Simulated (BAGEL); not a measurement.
# PBr3 (phosphorus tribromide): B3LYP/6-31G(d) (density fitting with cc-pvqz-jkfit, spherical functions)

What is the energy change on altering one bond length of PBr3 (phosphorus tribromide) at B3LYP/6-31G* (density fitting with cc-pvqz-jkfit, spherical functions)? 

Program for the calculation: BAGEL 1.2.2.

2 further runs of the same task are left out: 2 set aside as unsound or not needed. Runs told in other sessions of the task aren't counted.

**What was measured.**

From NIST CCCBDB, for the gas: dipole moment 0.61 D.

The runs below are set against these values where they give the same quantity.

## (1) The molecule

The species is PBr3 (4 atoms), meant as a singlet with charge 0. SMILES: `BrP(Br)Br`. Geometry: relaxed at PBE0-D4/def2-TZVP.

Bond lengths: Br1–P2 2.223 Å, P2–Br3 2.223 Å, P2–Br4 2.223 Å. Angles: Br1–P2–Br3 101.3°, Br1–P2–Br4 101.3°, Br3–P2–Br4 101.3°.

## (2) The energy at B3LYP/6-31G(d) (density fitting with cc-pvqz-jkfit, spherical functions)

dft.json

```json
{ "bagel": [

{
  "title": "molecule",
  "basis": "6-31gs.json",
  "df_basis": "cc-pvqz-jkfit",
  "angstrom": true,
  "geometry": [
    { "atom": "Br", "xyz": [      -0.187020,       0.461130,       1.938200 ] },
    { "atom": "P", "xyz": [      -0.627950,      -0.405170,      -0.060820 ] },
    { "atom": "Br", "xyz": [       1.282150,      -1.446880,      -0.516700 ] },
    { "atom": "Br", "xyz": [      -0.467180,       1.390910,      -1.360660 ] }
  ]
},

{ "title": "ks", "xc_func": "b3lyp" },

{ "title": "print", "file": "orbitals.molden", "orbitals": true }

]}
```

The basis set 6-31G* is read from a file made from the Basis Set Exchange's data (not shown).

Started as:

```bash
BAGEL_NUM_THREADS=1 BAGEL dft.json > dft.out
```

Output:

```text
* using 1 threads per process

  ===============================================================
  ===============================================================

  *** Geometry ***

  { "atom" : "Br", "xyz" : [     -0.353417,      0.871409,      3.662667 ] },
  { "atom" : "P", "xyz" : [     -1.186654,     -0.765660,     -0.114933 ] },
  { "atom" : "Br", "xyz" : [      2.422912,     -2.734207,     -0.976421 ] },
  { "atom" : "Br", "xyz" : [     -0.882842,      2.628439,     -2.571275 ] },

  Number of auxiliary basis functions:      802

  Since a DF basis is specified, we compute 2- and 3-index integrals:
    o Being stored without compression. Storage requirement is 0.083 GB

  Number of basis functions:      114
  Number of electrons      :      120

    * METHOD: MOLECULE                             0.96

  *** Kohn-Sham DFT ***

    * Removing 7040 points whose weight is below 1.00e-10
    * Grid points: 52584

  === Nuclear Repulsion ===
   940.4624680214

       - DIIS with orbital gradients will be used.

  === KS iteration (b3lyp / 6-31gs.json) ===
      0      -7877.87091636          0.17633238           0.79
      1      -7645.79793633          0.45448211           0.79
      2      -7767.95853652          0.21366152           0.78
      3      -7705.32291305          0.21313469           0.79
      4      -7883.21076289          0.17408975           0.78
      5      -8014.65008043          0.11479120           0.78
      6      -8053.82734877          0.05472722           0.78
      7      -8054.81428492          0.05699994           0.78
      8      -8062.21610141          0.01946096           0.79
      9      -8062.83913450          0.00906804           0.79
     10      -8062.85379374          0.00955977           0.79
     11      -8063.02872964          0.00132150           0.79
     12      -8063.03156049          0.00062429           0.79
     13      -8063.03230045          0.00018553           0.79
     14      -8063.03234410          0.00008207           0.79
     15      -8063.03235318          0.00003269           0.80
     16      -8063.03235494          0.00000556           0.80
     17      -8063.03235499          0.00000154           0.80
     18      -8063.03235499          0.00000115           0.79
     19      -8063.03235499          0.00000025           0.80
     20      -8063.03235499          0.00000010           0.81
     21      -8063.03235499          0.00000002           0.82
     22      -8063.03235499          0.00000002           0.80
     23      -8063.03235499          0.00000001           0.81
    * SCF iteration converged.

    * Permanent dipole moment:
           (    0.191876,     0.123701,     0.018367) a.u.

    * METHOD: KS                                  19.30

    * METHOD: PRINT                                0.03

  ===============================================================
```

It took 21 s on 1 thread of Arm Neoverse V1, shared host; peak memory 0.52 GiB.

## (3) The distorted shape

calc.json

```json
{ "bagel" : [

{
  "title" : "molecule",
  "basis" : "6-31gs.json",
  "df_basis" : "cc-pvqz-jkfit",
  "angstrom" : true,
  "geometry" : [
    { "atom" : "Br", "xyz" : [   -0.473550,    0.617395,    2.006586 ] },
    { "atom" : "P", "xyz" : [   -0.914480,   -0.248905,    0.007566 ] },
    { "atom" : "Br", "xyz" : [    1.282150,   -1.446880,   -0.516700 ] },
    { "atom" : "Br", "xyz" : [   -0.753710,    1.547175,   -1.292274 ] }
  ]
},
{ "title" : "ks", "xc_func" : "b3lyp" },
{ "title" : "print", "file" : "orbitals.molden", "orbitals" : true }

]}
```

The basis set 6-31G* is read from a file made from the Basis Set Exchange's data (not shown).

Started as:

```bash
BAGEL_NUM_THREADS=1 BAGEL calc.json > calc.out
```

Output:

```text
* using 1 threads per process

  ===============================================================
  ===============================================================

  *** Geometry ***

  { "atom" : "Br", "xyz" : [     -0.894880,      1.166707,      3.791898 ] },
  { "atom" : "P", "xyz" : [     -1.728117,     -0.470362,      0.014298 ] },
  { "atom" : "Br", "xyz" : [      2.422912,     -2.734207,     -0.976421 ] },
  { "atom" : "Br", "xyz" : [     -1.424305,      2.923737,     -2.442044 ] },

  Number of auxiliary basis functions:      802

  Since a DF basis is specified, we compute 2- and 3-index integrals:
    o Being stored without compression. Storage requirement is 0.083 GB

  Number of basis functions:      114
  Number of electrons      :      120

    * METHOD: MOLECULE                             0.96

  *** Kohn-Sham DFT ***

    * Removing 6736 points whose weight is below 1.00e-10
    * Grid points: 52888

  === Nuclear Repulsion ===
   897.2832781685

       - DIIS with orbital gradients will be used.

  === KS iteration (b3lyp / 6-31gs.json) ===
      0      -7874.04645320          0.17568273           0.78
      1      -7650.01408396          0.56457084           0.78
      2      -7769.02354557          0.20409894           0.78
      3      -7702.06292371          0.26480935           0.78
      4      -8014.90663972          0.12900709           0.78
      5      -8052.22521013          0.06520562           0.78
      6      -8056.39692739          0.04440321           0.78
      7      -8044.17660157          0.07607776           0.78
      8      -8062.67923362          0.01360671           0.79
      9      -8062.95342948          0.00612334           0.80
     10      -8063.01356521          0.00227309           0.80
     11      -8063.02251778          0.00055893           0.81
     12      -8063.02277616          0.00029241           0.81
     13      -8063.02297415          0.00004490           0.80
     14      -8063.02297652          0.00002801           0.81
     15      -8063.02297750          0.00000392           0.80
     16      -8063.02297753          0.00000194           0.80
     17      -8063.02297754          0.00000046           0.81
     18      -8063.02297754          0.00000045           0.81
     19      -8063.02297754          0.00000014           0.80
     20      -8063.02297754          0.00000004           0.81
     21      -8063.02297754          0.00000001           0.81
     22      -8063.02297754          0.00000000           0.81
    * SCF iteration converged.

    * Permanent dipole moment:
           (    0.702496,    -0.321946,    -0.150559) a.u.

    * METHOD: KS                                  18.57

    * METHOD: PRINT                                0.03

  ===============================================================
```

Run time: 20 s. Hardware: 1 thread of Arm Neoverse V1, shared host; peak memory 0.52 GiB.

## (4) What came out

At B3LYP/6-31G* (density fitting with cc-pvqz-jkfit, spherical functions):

```
                                                          quantity           value
                                         first shape: total energy  -8063.03235 Eh
                                        first shape: dipole moment          0.58 D
                                          first shape: HOMO energy        -7.74 eV
                                          first shape: LUMO energy        -2.49 eV
                                        first shape: HOMO–LUMO gap         5.24 eV
                                     distorted shape: total energy  -8063.02298 Eh
                                    distorted shape: dipole moment          2.00 D
                                      distorted shape: HOMO energy        -7.88 eV
                                      distorted shape: LUMO energy        -3.65 eV
                                    distorted shape: HOMO–LUMO gap         4.23 eV
energy change with the P2–Br3 bond stretched from 2.223 to 2.556 Å        0.255 eV
```

In words: With the P2–Br3 bond stretched from 2.223 to 2.556 Å the energy rises by 0.26 eV (5.9 kcal/mol). The first shape isn't relaxed at this level, so the change isn't measured from a minimum. The measured dipole moment is 0.61 D (NIST CCCBDB); the computed value is 0.03 D (5 %) too low.
